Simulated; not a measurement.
# C9H18O: a spread of methods and bases, part 2 of 2

Gaussian basis; the settings change from run to run.

### 9 revPBE0/def2-TZVPD

Options: finite nuclei, relativity set to none.

File in.yaml:

```yaml
crystal:
  periodic: [false, false, false]
  atoms:
    - {symbol: C, position_ang: [-3.012261, -2.527485, -1.475235]}
    - {symbol: C, position_ang: [-2.073685, -1.445989, -0.971039]}
    - {symbol: C, position_ang: [-2.484770, -0.900423, 0.387909]}
    - {symbol: C, position_ang: [-1.541061, 0.165439, 0.908461]}
    - {symbol: C, position_ang: [-0.198017, -0.358762, 1.362646]}
    - {symbol: O, position_ang: [-0.002701, -1.530956, 1.575156]}
    - {symbol: C, position_ang: [0.903474, 0.660072, 1.519242]}
    - {symbol: C, position_ang: [1.695771, 0.779749, 0.217718]}
    - {symbol: C, position_ang: [2.818642, 1.800167, 0.302882]}
    - {symbol: C, position_ang: [3.612122, 1.907382, -0.987429]}
    - {symbol: H, position_ang: [-4.035611, -2.152086, -1.568210]}
    - {symbol: H, position_ang: [-3.033671, -3.376899, -0.787187]}
    - {symbol: H, position_ang: [-2.705283, -2.901285, -2.454677]}
    - {symbol: H, position_ang: [-1.057137, -1.845233, -0.903271]}
    - {symbol: H, position_ang: [-2.038183, -0.621679, -1.693992]}
    - {symbol: H, position_ang: [-3.496916, -0.486956, 0.322832]}
    - {symbol: H, position_ang: [-2.521692, -1.720978, 1.110693]}
    - {symbol: H, position_ang: [-1.377616, 0.955722, 0.165569]}
    - {symbol: H, position_ang: [-1.967415, 0.678995, 1.781187]}
    - {symbol: H, position_ang: [0.485441, 1.636248, 1.786350]}
    - {symbol: H, position_ang: [1.564230, 0.329691, 2.324178]}
    - {symbol: H, position_ang: [1.021095, 1.051419, -0.603326]}
    - {symbol: H, position_ang: [2.107239, -0.203309, -0.034146]}
    - {symbol: H, position_ang: [2.398575, 2.778840, 0.561913]}
    - {symbol: H, position_ang: [3.487303, 1.528877, 1.127463]}
    - {symbol: H, position_ang: [2.970712, 2.206080, -1.821342]}
    - {symbol: H, position_ang: [4.413658, 2.644668, -0.904541]}
    - {symbol: H, position_ang: [4.067761, 0.948705, -1.249823]}
basis:
  gaussian: {orbitals: def2-TZVPD, nuclear_model: gaussian}
hamiltonian: {xc: {name: revPBE0}, pseudopotentials: {relativity: none}}
output: {forces: true}
```

Launch:

```bash
dft run in.yaml --threads 4 --pin off --events-out ev --progress --plain --max-ram 66560MiB --backend cuda --devices 0, --max-vram 37GiB
```

The program printed, shortened:

```text
Functional definition: revPBE0
  name "revPBE0"
  cite "Zhang & Yang, Phys. Rev. Lett. 80, 890 (1998) doi:10.1103/PhysRevLett.80.890"
  cite "Adamo & Barone, J. Chem. Phys. 110, 6158 (1999) doi:10.1063/1.478522"
  cite "Perdew, Burke & Ernzerhof, Phys. Rev. Lett. 77, 3865 (1996) doi:10.1103/PhysRevLett.77.3865"
[...]
2668 factors; their error is unknown
[...]
mean field -11673.83840015 eV, -429.0056483935 hartree, gradient 1.1e-5 eV, S^2 0.000000; 0 other end points of the search recorded, 0 dependent functions left out
[...]
reference -11673.83847548 eV, -429.0056511621 hartree; 40, 40 occupied and 495, 495 virtual orbitals, 2668 factors
Total energy: -11673.83847548 eV, -429.0056511621 hartree
Atom 0 at    -3.012261    -2.527485    -1.475235 Å, force    -0.078519    -0.096512    -0.056442 eV/Å
[...]
Atom 18 at    -1.967415     0.678995     1.781187 Å, force    -0.014881     0.011849     0.017549 eV/Å
Atom 19 at     0.485441     1.636248     1.786350 Å, force    -0.000473     0.010632     0.015987 eV/Å
Atom 20 at     1.564230     0.329691     2.324178 Å, force     0.008255     0.004464     0.019945 eV/Å
Atom 21 at     1.021095     1.051419    -0.603326 Å, force     0.004199     0.003827    -0.009736 eV/Å
Atom 22 at     2.107239    -0.203309    -0.034146 Å, force     0.009972    -0.010304    -0.007170 eV/Å
Atom 23 at     2.398575     2.778840     0.561913 Å, force     0.002218     0.024705     0.003982 eV/Å
Atom 24 at     3.487303     1.528877     1.127463 Å, force     0.020468     0.003281     0.013106 eV/Å
Atom 25 at     2.970712     2.206080    -1.821342 Å, force    -0.002543     0.010845    -0.025407 eV/Å
Atom 26 at     4.413658     2.644668    -0.904541 Å, force     0.024426     0.019682    -0.003303 eV/Å
Atom 27 at     4.067761     0.948705    -1.249823 Å, force     0.019244    -0.014362    -0.014228 eV/Å
Dipole moment:    -0.031707     0.563258    -0.131281 e Å
```

It took 19 s on 1 × H100 (card shared with other runs) with 4 threads of AMD EPYC 7R13, shared host.

Largest force 0.271 eV/Å, dipole 2.78 D.

### 10 r2SCANh/cc-pVDZ

Options: finite nuclei, a point charge of 0.50 e beside it, D3(BJ) dispersion.

Changes to in.yaml since step 9:

```diff
@@ -32,4 +32,4 @@
 basis:
-  gaussian: {orbitals: def2-TZVPD, nuclear_model: gaussian}
-hamiltonian: {xc: {name: revPBE0}, pseudopotentials: {relativity: none}}
+  gaussian: {orbitals: cc-pVDZ, nuclear_model: gaussian, point_charges: [{charge: 0.50, position_ang: [8.057, -0.844, 0.101]}]}
+hamiltonian: {xc: {name: r2SCANh}, dispersion: d3bj}
 output: {forces: true}
```

Launch:

```bash
dft run in.yaml --threads 4 --pin off --events-out ev --progress --plain --max-ram 66560MiB --backend cpu
```

The program printed:

```text
Warning: the engine holds no damping parameters fitted to this dispersion correction and functional, so the run takes those fitted to r2scanh beside the three-body term, which d3bj leaves out (hamiltonian.dispersion, under Limitations)
Functional definition: r2SCANh
  name "r2SCANh"
  cite "Bursch, Neugebauer, Ehlert & Grimme, J. Chem. Phys. 156, 134105 (2022) doi:10.1063/5.0086040"
  cite "Furness, Kaplan, Ning, Perdew & Sun, J. Phys. Chem. Lett. 11, 8208 (2020) doi:10.1021/acs.jpclett.0c02405"
  cite "Furness, Kaplan, Ning, Perdew & Sun, J. Phys. Chem. Lett. 11, 9248 (2020) doi:10.1021/acs.jpclett.0c03077"
  parent r2scan
  parameter a = 0.1
  parameter k0 = 0.174
  parameter k1 = 0.065
  parameter a1 = 4.9479
  exchange = (1 - a)*r2scan_x(k0 = k0, k1 = k1, a1 = a1) + a*exact_x
  correlation = r2scan_c
2080 factors; integrals over basis functions are off by at most 1.1e-3 eV
mean field evaluation 1: about -11650.1185 eV, gradient 8.4e1 eV
mean field evaluation 2: about -11641.7384 eV, gradient 1.0e2 eV
mean field evaluation 4: about -11667.3329 eV, gradient 7.0e0 eV
mean field evaluation 8: about -11667.6865 eV, gradient 6.1e-1 eV
mean field evaluation 16: about -11667.6875 eV, gradient 1.9e-4 eV
mean field -11667.68753955 eV, -428.7796084357 hartree, gradient 4.0e-5 eV, S^2 0.000000; 0 other end points of the search recorded, 0 dependent functions left out
the calculation of the forces begins
reference -11667.68755359 eV, -428.7796089518 hartree; 40, 40 occupied and 190, 190 virtual orbitals, 2080 factors
Total energy: -11667.89872856 eV, -428.7873694888 hartree
Atom 0 at    -3.012261    -2.527485    -1.475235 Å, force     0.091526     0.095667     0.036878 eV/Å
Atom 1 at    -2.073685    -1.445989    -0.971039 Å, force    -0.137518    -0.053025     0.059384 eV/Å
Atom 2 at    -2.484770    -0.900423     0.387909 Å, force     0.084584     0.032976    -0.066148 eV/Å
Atom 3 at    -1.541061     0.165439     0.908461 Å, force     0.041264    -0.123669    -0.042713 eV/Å
Atom 4 at    -0.198017    -0.358762     1.362646 Å, force    -0.189040     0.391004    -0.077883 eV/Å
Atom 5 at    -0.002701    -1.530956     1.575156 Å, force     0.147112    -0.652628     0.087561 eV/Å
Atom 6 at     0.903474     0.660072     1.519242 Å, force    -0.001772     0.027797    -0.092207 eV/Å
Atom 7 at     1.695771     0.779749     0.217718 Å, force     0.018869     0.108248     0.151242 eV/Å
Atom 8 at     2.818642     1.800167     0.302882 Å, force    -0.029442    -0.070600    -0.162257 eV/Å
Atom 9 at     3.612122     1.907382    -0.987429 Å, force    -0.070972     0.035860     0.141247 eV/Å
Atom 10 at    -4.035611    -2.152086    -1.568210 Å, force    -0.220650     0.077912    -0.018732 eV/Å
Atom 11 at    -3.033671    -3.376899    -0.787187 Å, force    -0.012630    -0.189982     0.152987 eV/Å
Atom 12 at    -2.705283    -2.901285    -2.454677 Å, force     0.060323    -0.080924    -0.209608 eV/Å
Atom 13 at    -1.057137    -1.845233    -0.903271 Å, force     0.259857    -0.097843     0.027611 eV/Å
Atom 14 at    -2.038183    -0.621679    -1.693992 Å, force     0.012390     0.198263    -0.167968 eV/Å
Atom 15 at    -3.496916    -0.486956     0.322832 Å, force    -0.213215     0.087581    -0.012777 eV/Å
Atom 16 at    -2.521692    -1.720978     1.110693 Å, force     0.007046    -0.187013     0.174432 eV/Å
Atom 17 at    -1.377616     0.955722     0.165569 Å, force     0.018134     0.208815    -0.156329 eV/Å
Atom 18 at    -1.967415     0.678995     1.781187 Å, force    -0.082475     0.123216     0.181293 eV/Å
Atom 19 at     0.485441     1.636248     1.786350 Å, force    -0.077442     0.220902     0.053055 eV/Å
Atom 20 at     1.564230     0.329691     2.324178 Å, force     0.147954    -0.083066     0.177517 eV/Å
Atom 21 at     1.021095     1.051419    -0.603326 Å, force    -0.150122     0.054483    -0.190299 eV/Å
Atom 22 at     2.107239    -0.203309    -0.034146 Å, force     0.083870    -0.261809    -0.067910 eV/Å
Atom 23 at     2.398575     2.778840     0.561913 Å, force    -0.078009     0.211025     0.061349 eV/Å
Atom 24 at     3.487303     1.528877     1.127463 Å, force     0.150014    -0.054227     0.231767 eV/Å
Atom 25 at     2.970712     2.206080    -1.821342 Å, force    -0.114672     0.050653    -0.184402 eV/Å
Atom 26 at     4.413658     2.644668    -0.904541 Å, force     0.173138     0.191380     0.004572 eV/Å
Atom 27 at     4.067761     0.948705    -1.249823 Å, force     0.085430    -0.256436    -0.092463 eV/Å
Dipole moment:    -0.145585     0.531720    -0.118805 e Å
```

Wall time 8 s (4 threads of AMD EPYC 7R13, shared host).

Largest force 0.675 eV/Å, dipole 2.71 D.

### 11 The runs in one table

| level | charge | multiplicity | geometry | functions | energy (eV) | time |
| --- | --- | --- | --- | --- | --- | --- |
| B3LYP5/def2-mTZVPP | 0 | 1 | relaxed | 285 | -11670.731 | 7.5 s |
| r2SCAN0/x2c-TZVPPall | 0 | 1 | relaxed | 562 | -11676.176 | 9 s |
| wB97X-V/6-31G* | 0 | 1 | relaxed | 186 | -11671.345 | 12 s |
| PBE/pcseg-2 | 0 | 1 | relaxed | 552 | -11663.180 | 26 s |
| B3LYP5/6-31G* | 0 | 1 | relaxed | 186 | -11666.705 | 3.2 s |
| PBE/6-31++G** | 1 | 2 | shaken | 298 | -11646.266 | 20 s |
| wB97X-V/6-31G | 0 | 1 | shaken | 126 | -11671.647 | 10 s |
| revPBE0/def2-TZVPD | 0 | 1 | relaxed | 535 | -11673.838 | 19 s |
| r2SCANh/cc-pVDZ | 0 | 1 | relaxed, point charge | 230 | -11667.899 | 8 s |

### 12 Outcome

The summary covers parts 1 to 2.

| quantity | value |
| --- | --- |
| runs | 9 |
| quickest | B3LYP5/6-31G*, 3.2 s |
| slowest | PBE/pcseg-2, 26 s |
| spread of total energies, same state and geometry | 13.0 eV |
| dipole, same state and geometry | 2.59 to 2.79 D |

**Reading.** Run time spans a factor of 8, from B3LYP5/6-31G* to PBE/pcseg-2. The jobs differ in tasks and options as well as level. The totals spread over 13 eV; they can't be compared across methods or bases. At the PBE0-D4/def2-TZVP geometry and in the same state, the sound runs without point charges leave forces up to 1.22 eV/Å (PBE/pcseg-2), against 6.4 eV/Å where the atoms were moved. At that geometry and state the dipole changes by 8 % between the lowest and highest value.
